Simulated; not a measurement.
**YbAs (Fm-3m): from the listed cell to zero pressure**

Aim: the volume at which the pressure of YbAs (Fm-3m) vanishes.

Computed with an electronic-structure code (DFT PBE, scalar-relativistic, plane waves, PAW, unless a step's input says otherwise).

### 1 Starting point

The structure is cubic, space group Fm-3m (No. 225). The conventional cell has a = 5.698 Å, b = 5.698 Å, c = 5.698 Å, α = 90.00°, β = 90.00°, γ = 90.00°. Yb (site symmetry m-3m) is surrounded by 6 As at 2.85 Å. As (site symmetry m-3m) has 6 Yb at 2.85 Å as nearest neighbours.

As a file:

```cif
data_structure
_symmetry_space_group_name_H-M 'P 1'
_symmetry_Int_Tables_number 1
_cell_length_a 4.0291
_cell_length_b 4.0291
_cell_length_c 4.0291
_cell_angle_alpha 60.000
_cell_angle_beta 60.000
_cell_angle_gamma 60.000
_cell_volume 46.25
loop_
_atom_site_label
_atom_site_type_symbol
_atom_site_fract_x
_atom_site_fract_y
_atom_site_fract_z
_atom_site_occupancy
Yb1 Yb 0.00000 0.00000 0.00000 1
As1 As 0.50000 0.50000 0.50000 1
```

The moments start at Yb 1.00 μB.

### 2 First run, at the start cell

The input, input.yaml:

```yaml
crystal:
  lattice:
    - [0.0, 2.849, 2.849]
    - [2.849, 0.0, 2.849]
    - [2.849, 2.849, 0.0]
  atoms:
    - { symbol: Yb, position: [0.0, 0.0, 0.0], spin: 1.0 }
    - { symbol: As, position: [0.5, 0.5, 0.5] }
basis:
  ecutwfc: 420
  ecutrho_ratio: 4
kpoints:
  mp_grid: { grid: [10, 10, 10] }
hamiltonian:
  xc: pbe
scf:
  occupations: { method: gaussian, width: 0.05 }
output:
  forces: true
  stress: true
  eigenvalues: true
  populations: true
magnetization:
  spin_polarized: true
```

On the command line:

```sh
> dft run input.yaml --threads 4 --pin off --max-ram 10240MiB --backend cpu --events-out ev --progress --plain --runs-dir out
```

The program printed (excerpt; [...] marks lines left out):

```text
Warning: where an SCF of this run starts from atoms to list the orders of its open shells, Yb (site 0, from 0) starts with 0.44 μB on its 4f shell and 0.44 μB on its 5d shell, in the place of the 1.00 μB that the deck gives it: its open shells can hold no more by Hund's first rule. To [...]
Warning: RAYON_NUM_THREADS=4 ignored (pool sized by the plan → 4); use --threads N
Yb: projections on atomic orbitals take those of the free atom [Kr 4d10] 4f14 5s2 5p6 5d0 6s2, of charge +0.00 (hamiltonian.pseudopotentials.projection_atoms); the dataset's partial waves leave at most 1.5e-4 of an orbital's norm unspanned inside its sphere
[...]
Pseudopotentials: kind: paw
Pseudopotential: Yb, paw, valence charge 24, recommended cutoff 420 eV (normal), Yb.paw
Pseudopotential: As, paw, valence charge 15, recommended cutoff 420 eV (normal), As.paw
Functional definition: PBE
[...]
Crystal: 2 atoms, lattice volume = 46.250 Å³
Basis set: ecut = 420 eV, 893 PW (Γ), exchange–correlation on 54×54×54 points (8 copies of the dense FFT grid, shifted against one another)
Bands: 24, of which v1, the nominal top of the filled ones, is band 20 counted from 1 (19 counted from 0)
Symmetry: 48 space group operations
Space group: Fm-3m (ITA 225), of the structure as read, at distance tolerance 3.6e-5 Å
Magnetic group: BNS 225.116 (UNI 1618), of the structure as read, at distance tolerance 3.6e-5 Å
k-points: 47 of 1000
[...]
Starting moments: Σ|m| = 1 μB on 1 of 2 sites
[...]
SCF iter   1: F=—  HF=-18653.475161 eV  |F-HF|=—  |Δ(HF+E_count)|=         —  Δρ=3.71e-2 (↑3.71e-2 ↓1.41e-2)  dr2=1.03e0  dr2_m=1.36e-1  M=0.298 μB ∫|m|=0.298 μB  β_m=0.30  ethr=2.64e-3  ⟨swp⟩=1.0  Hψ=12603  notcnv=0
[...]
spin=Collinear: Kerker preconditioning applied to the charge; magnetization (m = ρ↑ − ρ↓) channel mixes plain (no charge-response kernel on spin).
[...]
SCF iter  15: F=-18653.391709 eV  HF=-18653.391709 eV  |F-HF|=4.13e-9  |Δ(HF+E_count)|=   1.64e-9  Δρ=1.41e-6 (↑1.19e-6 ↓1.41e-6)  dr2=3.01e-9  dr2_m=5.36e-12  M=-0.000 μB ∫|m|=0.000 μB  ethr=5.21e-11  ⟨swp⟩=2.7  Hψ=7518  notcnv=0
[...]
WARN: the starting moments were not kept: the SCF closed with an absolute magnetisation of 5.0e-6 μB, where they sum to 1 μB in size (1 site). That is at most 0.1 of that sum. Measured as dr2_m measures the in/out step, that magnetisation stands 4.3e-11 eV from none, at or under the [...]
SCF converged after 15 iterations
Magnetization: -0.0000 μB (19.5000 up, 19.5000 down)
Absolute magnetization: 0.0000 μB (∫|ρ↑−ρ↓|, with the PAW one-centre terms)
Spin contamination: 0.0000 ħ² per cell (⟨S²⟩ above its minimum at these occupations)
Per-site moments (μB) at R_I (Å): [(-4.341648850608538e-6, 1.1752125), (-4.376885455961695e-7, 1.1752125)]
Free energy (F): -18653.391709 eV
[...]
E sigma→0 (E₀):  -18653.389819 eV
Entropy (-TS):   -0.003780 eV (-1.890 meV/atom)
Fermi energy:    12.357679 eV
[...]
--- Forces (eV/Å), atoms counted from 1 ---
  atom   1  Yb    -0.00000000     0.00000000    -0.00000000
  atom   2  As     0.00000000    -0.00000000    -0.00000000
[...]
--- Stress (GPa, compression-positive) ---
        3.603408       0.000000      -0.000000
        0.000000       3.603408       0.000000
        0.000000      -0.000000       3.603408
  P = ⅓ Tr σ = 3.6034 GPa (36.034 kbar)
--- Band table (eV; the first three rows and the last of 94) ---
  k-point 0 ↑: bands = ["-38.6508", "-21.7559", "-21.7559", "-21.7413", "-21.7413", "-21.7413", "-10.8243", "-10.8243", "-10.8243", "1.5436", "11.6453", "11.6453", "11.6453", "12.0052", "12.0415", "12.0415", "12.0415", "13.9242", "13.9242", "13.9242", "15.2414", "15.2414", "15.2414", "16.2665"]
[...]
--- Löwdin populations: 2 sites ---
  site symbol       q [e]    m [muB]
     0     Yb     23.9691    -0.0000
     1     As     14.9965    -0.0000
  spilling = 0.000881 (of n_electrons = 39.000000)
```

Run time: 2 s. Hardware: 4 threads of Intel Xeon 6975P-C (Granite Rapids), shared host; peak memory 0.53 GiB.

This gives: volume 23.125 Å³/atom, pressure 3.60 GPa, a metal on this mesh, no moment left.

### 3 Next volume, run 2

input.yaml, as its differences from that of step 2:

```diff
@@ -2,7 +2,7 @@
   lattice:
-    - [0.0, 2.849, 2.849]
-    - [2.849, 0.0, 2.849]
-    - [2.849, 2.849, 0.0]
+    - [0.0, 2.8716332937, 2.8716332937]
+    - [2.8716332937, 0.0, 2.8716332937]
+    - [2.8716332937, 2.8716332937, 0.0]
   atoms:
-    - { symbol: Yb, position: [0.0, 0.0, 0.0], spin: 1.0 }
+    - { symbol: Yb, position: [0.0, 0.0, 0.0], spin: 0.05 }
     - { symbol: As, position: [0.5, 0.5, 0.5] }
```

On the command line:

```sh
> dft run input.yaml --threads 4 --pin off --max-ram 10240MiB --backend cpu --events-out ev --progress --plain --runs-dir out
```

The program printed (excerpt; [...] marks lines left out):

```text
Warning: where an SCF of this run starts from atoms to list the orders of its open shells, Yb (site 0, from 0) starts with 0.44 μB on its 4f shell, in the place of the 0.05 μB that the deck gives it: an open f shell starts with all that it can hold by Hund's first rule. To start from [...]
Warning: RAYON_NUM_THREADS=4 ignored (pool sized by the plan → 4); use --threads N
Yb: projections on atomic orbitals take those of the free atom [Kr 4d10] 4f14 5s2 5p6 5d0 6s2, of charge +0.00 (hamiltonian.pseudopotentials.projection_atoms); the dataset's partial waves leave at most 1.5e-4 of an orbital's norm unspanned inside its sphere
[...]
Pseudopotentials: kind: paw
Pseudopotential: Yb, paw, valence charge 24, recommended cutoff 420 eV (normal), Yb.paw
Pseudopotential: As, paw, valence charge 15, recommended cutoff 420 eV (normal), As.paw
Functional definition: PBE
[...]
Crystal: 2 atoms, lattice volume = 47.361 Å³
Basis set: ecut = 420 eV, 941 PW (Γ), exchange–correlation on 60×60×60 points (8 copies of the dense FFT grid, shifted against one another)
Bands: 24, of which v1, the nominal top of the filled ones, is band 20 counted from 1 (19 counted from 0)
[...]
WARN: the starting moments were not kept: the SCF closed with an absolute magnetisation of 6.1e-7 μB, where they sum to 0.05 μB in size (1 site). That is at most 0.1 of that sum. Measured as dr2_m measures the in/out step, that magnetisation stands 2.2e-13 eV from none, at or under the [...]
SCF converged after 14 iterations
Magnetization: 0.0000 μB (19.5000 up, 19.5000 down)
Absolute magnetization: 0.0000 μB (∫|ρ↑−ρ↓|, with the PAW one-centre terms)
Spin contamination: 0.0000 ħ² per cell (⟨S²⟩ above its minimum at these occupations)
Per-site moments (μB) at R_I (Å): [(2.987873754561069e-7, 1.1845487336512501), (1.8949697954958713e-7, 1.1845487336512501)]
Free energy (F): -18653.410933 eV
[...]
E sigma→0 (E₀):  -18653.408903 eV
Entropy (-TS):   -0.004061 eV (-2.030 meV/atom)
Fermi energy:    11.982559 eV
[...]
--- Forces (eV/Å), atoms counted from 1 ---
  atom   1  Yb    -0.00000000     0.00000000     0.00000000
  atom   2  As     0.00000000    -0.00000000     0.00000000
[...]
--- Stress (GPa, compression-positive) ---
        1.973124       0.000000      -0.000000
       -0.000000       1.973124      -0.000000
       -0.000000      -0.000000       1.973124
  P = ⅓ Tr σ = 1.9731 GPa (19.731 kbar)
--- Band table (eV; the first three rows and the last of 94) ---
[... band rows left out ...]
[...]
--- Löwdin populations: 2 sites ---
  site symbol       q [e]    m [muB]
     0     Yb     23.9409     0.0000
     1     As     15.0239     0.0000
  spilling = 0.000904 (of n_electrons = 39.000000)
```

Run time: 1.6 s. Hardware: 4 threads of Intel Xeon 6975P-C (Granite Rapids), shared host; peak memory 0.5 GiB.

In short: volume 23.680 Å³/atom, pressure 1.97 GPa, no gap, no moment left.

### 4 A new volume, run 3

input.yaml, as its differences from that of step 3:

```diff
@@ -2,5 +2,5 @@
   lattice:
-    - [0.0, 2.8716332937, 2.8716332937]
-    - [2.8716332937, 0.0, 2.8716332937]
-    - [2.8716332937, 2.8716332937, 0.0]
+    - [0.0, 2.9030085151, 2.9030085151]
+    - [2.9030085151, 0.0, 2.9030085151]
+    - [2.9030085151, 2.9030085151, 0.0]
   atoms:
```

On the command line:

```sh
> dft run input.yaml --threads 4 --pin off --max-ram 10240MiB --backend cpu --events-out ev --progress --plain --runs-dir out
```

The program printed (excerpt; [...] marks lines left out):

```text
Warning: where an SCF of this run starts from atoms to list the orders of its open shells, Yb (site 0, from 0) starts with 0.44 μB on its 4f shell, in the place of the 0.05 μB that the deck gives it: an open f shell starts with all that it can hold by Hund's first rule. To start from [...]
Warning: RAYON_NUM_THREADS=4 ignored (pool sized by the plan → 4); use --threads N
Yb: projections on atomic orbitals take those of the free atom [Kr 4d10] 4f14 5s2 5p6 5d0 6s2, of charge +0.00 (hamiltonian.pseudopotentials.projection_atoms); the dataset's partial waves leave at most 1.5e-4 of an orbital's norm unspanned inside its sphere
[...]
Pseudopotentials: kind: paw
Pseudopotential: Yb, paw, valence charge 24, recommended cutoff 420 eV (normal), Yb.paw
Pseudopotential: As, paw, valence charge 15, recommended cutoff 420 eV (normal), As.paw
Functional definition: PBE
[...]
Crystal: 2 atoms, lattice volume = 48.930 Å³
Basis set: ecut = 420 eV, 941 PW (Γ), exchange–correlation on 60×60×60 points (8 copies of the dense FFT grid, shifted against one another)
Bands: 24, of which v1, the nominal top of the filled ones, is band 20 counted from 1 (19 counted from 0)
[...]
WARN: the starting moments were not kept: the SCF closed with an absolute magnetisation of 1.2e-5 μB, where they sum to 0.05 μB in size (1 site). That is at most 0.1 of that sum. Measured as dr2_m measures the in/out step, that magnetisation stands 2.4e-10 eV from none, at or under the [...]
SCF converged after 14 iterations
Magnetization: -0.0000 μB (19.5000 up, 19.5000 down)
Absolute magnetization: 0.0000 μB (∫|ρ↑−ρ↓|, with the PAW one-centre terms)
Spin contamination: 0.0000 ħ² per cell (⟨S²⟩ above its minimum at these occupations)
Per-site moments (μB) at R_I (Å): [(-1.0314400818005712e-5, 1.19749101247875), (-9.577776872755403e-7, 1.19749101247875)]
Free energy (F): -18653.420189 eV
[...]
E sigma→0 (E₀):  -18653.418006 eV
Entropy (-TS):   -0.004365 eV (-2.183 meV/atom)
Fermi energy:    11.480351 eV
[...]
--- Forces (eV/Å), atoms counted from 1 ---
  atom   1  Yb    -0.00000000     0.00000000    -0.00000000
  atom   2  As     0.00000000    -0.00000000     0.00000000
[...]
--- Stress (GPa, compression-positive) ---
       -0.028343       0.000000      -0.000000
        0.000000      -0.028343      -0.000000
        0.000000       0.000000      -0.028343
  P = ⅓ Tr σ = -0.0283 GPa (-0.283 kbar)
--- Band table (eV; the first three rows and the last of 94) ---
[... band rows left out ...]
[...]
--- Löwdin populations: 2 sites ---
  site symbol       q [e]    m [muB]
     0     Yb     23.9037    -0.0000
     1     As     15.0598    -0.0000
  spilling = 0.000937 (of n_electrons = 39.000000)
```

Wall time 1.8 s (4 threads of Intel Xeon 6975P-C (Granite Rapids), shared host); peak memory 0.51 GiB.

This gives: volume 24.465 Å³/atom, pressure -0.03 GPa, no gap, no moment left.

### 5 The runs together

```csv
run,functional,volume (Å³/atom),pressure (GPa),energy from the first of its functional (meV/atom),k mesh
1,PBE,23.125,3.60,0.0,10×10×10
2,PBE,23.680,1.97,-9.5,10×10×10
3,PBE,24.465,-0.03,-14.1,10×10×10
```

### 6 Results

```
         quantity                                                                      value
           volume                                                             24.465 Å³/atom
         pressure                                                                  -0.03 GPa
conventional cell  a = 5.806 Å, b = 5.806 Å, c = 5.806 Å, α = 90.00°, β = 90.00°, γ = 90.00°
  gap on the mesh                                                               none (metal)
```

In words: The volume went from 23.12 to 24.46 Å³/atom (+5.8 %), where 0.03 GPa is left. A run loses the moments it was seeded with; other starts can end magnetic. No U acts on the 4f shell, so its levels can lie too near the Fermi level. Spin–orbit coupling is left out, though the cell holds Yb; it splits the 4f levels.
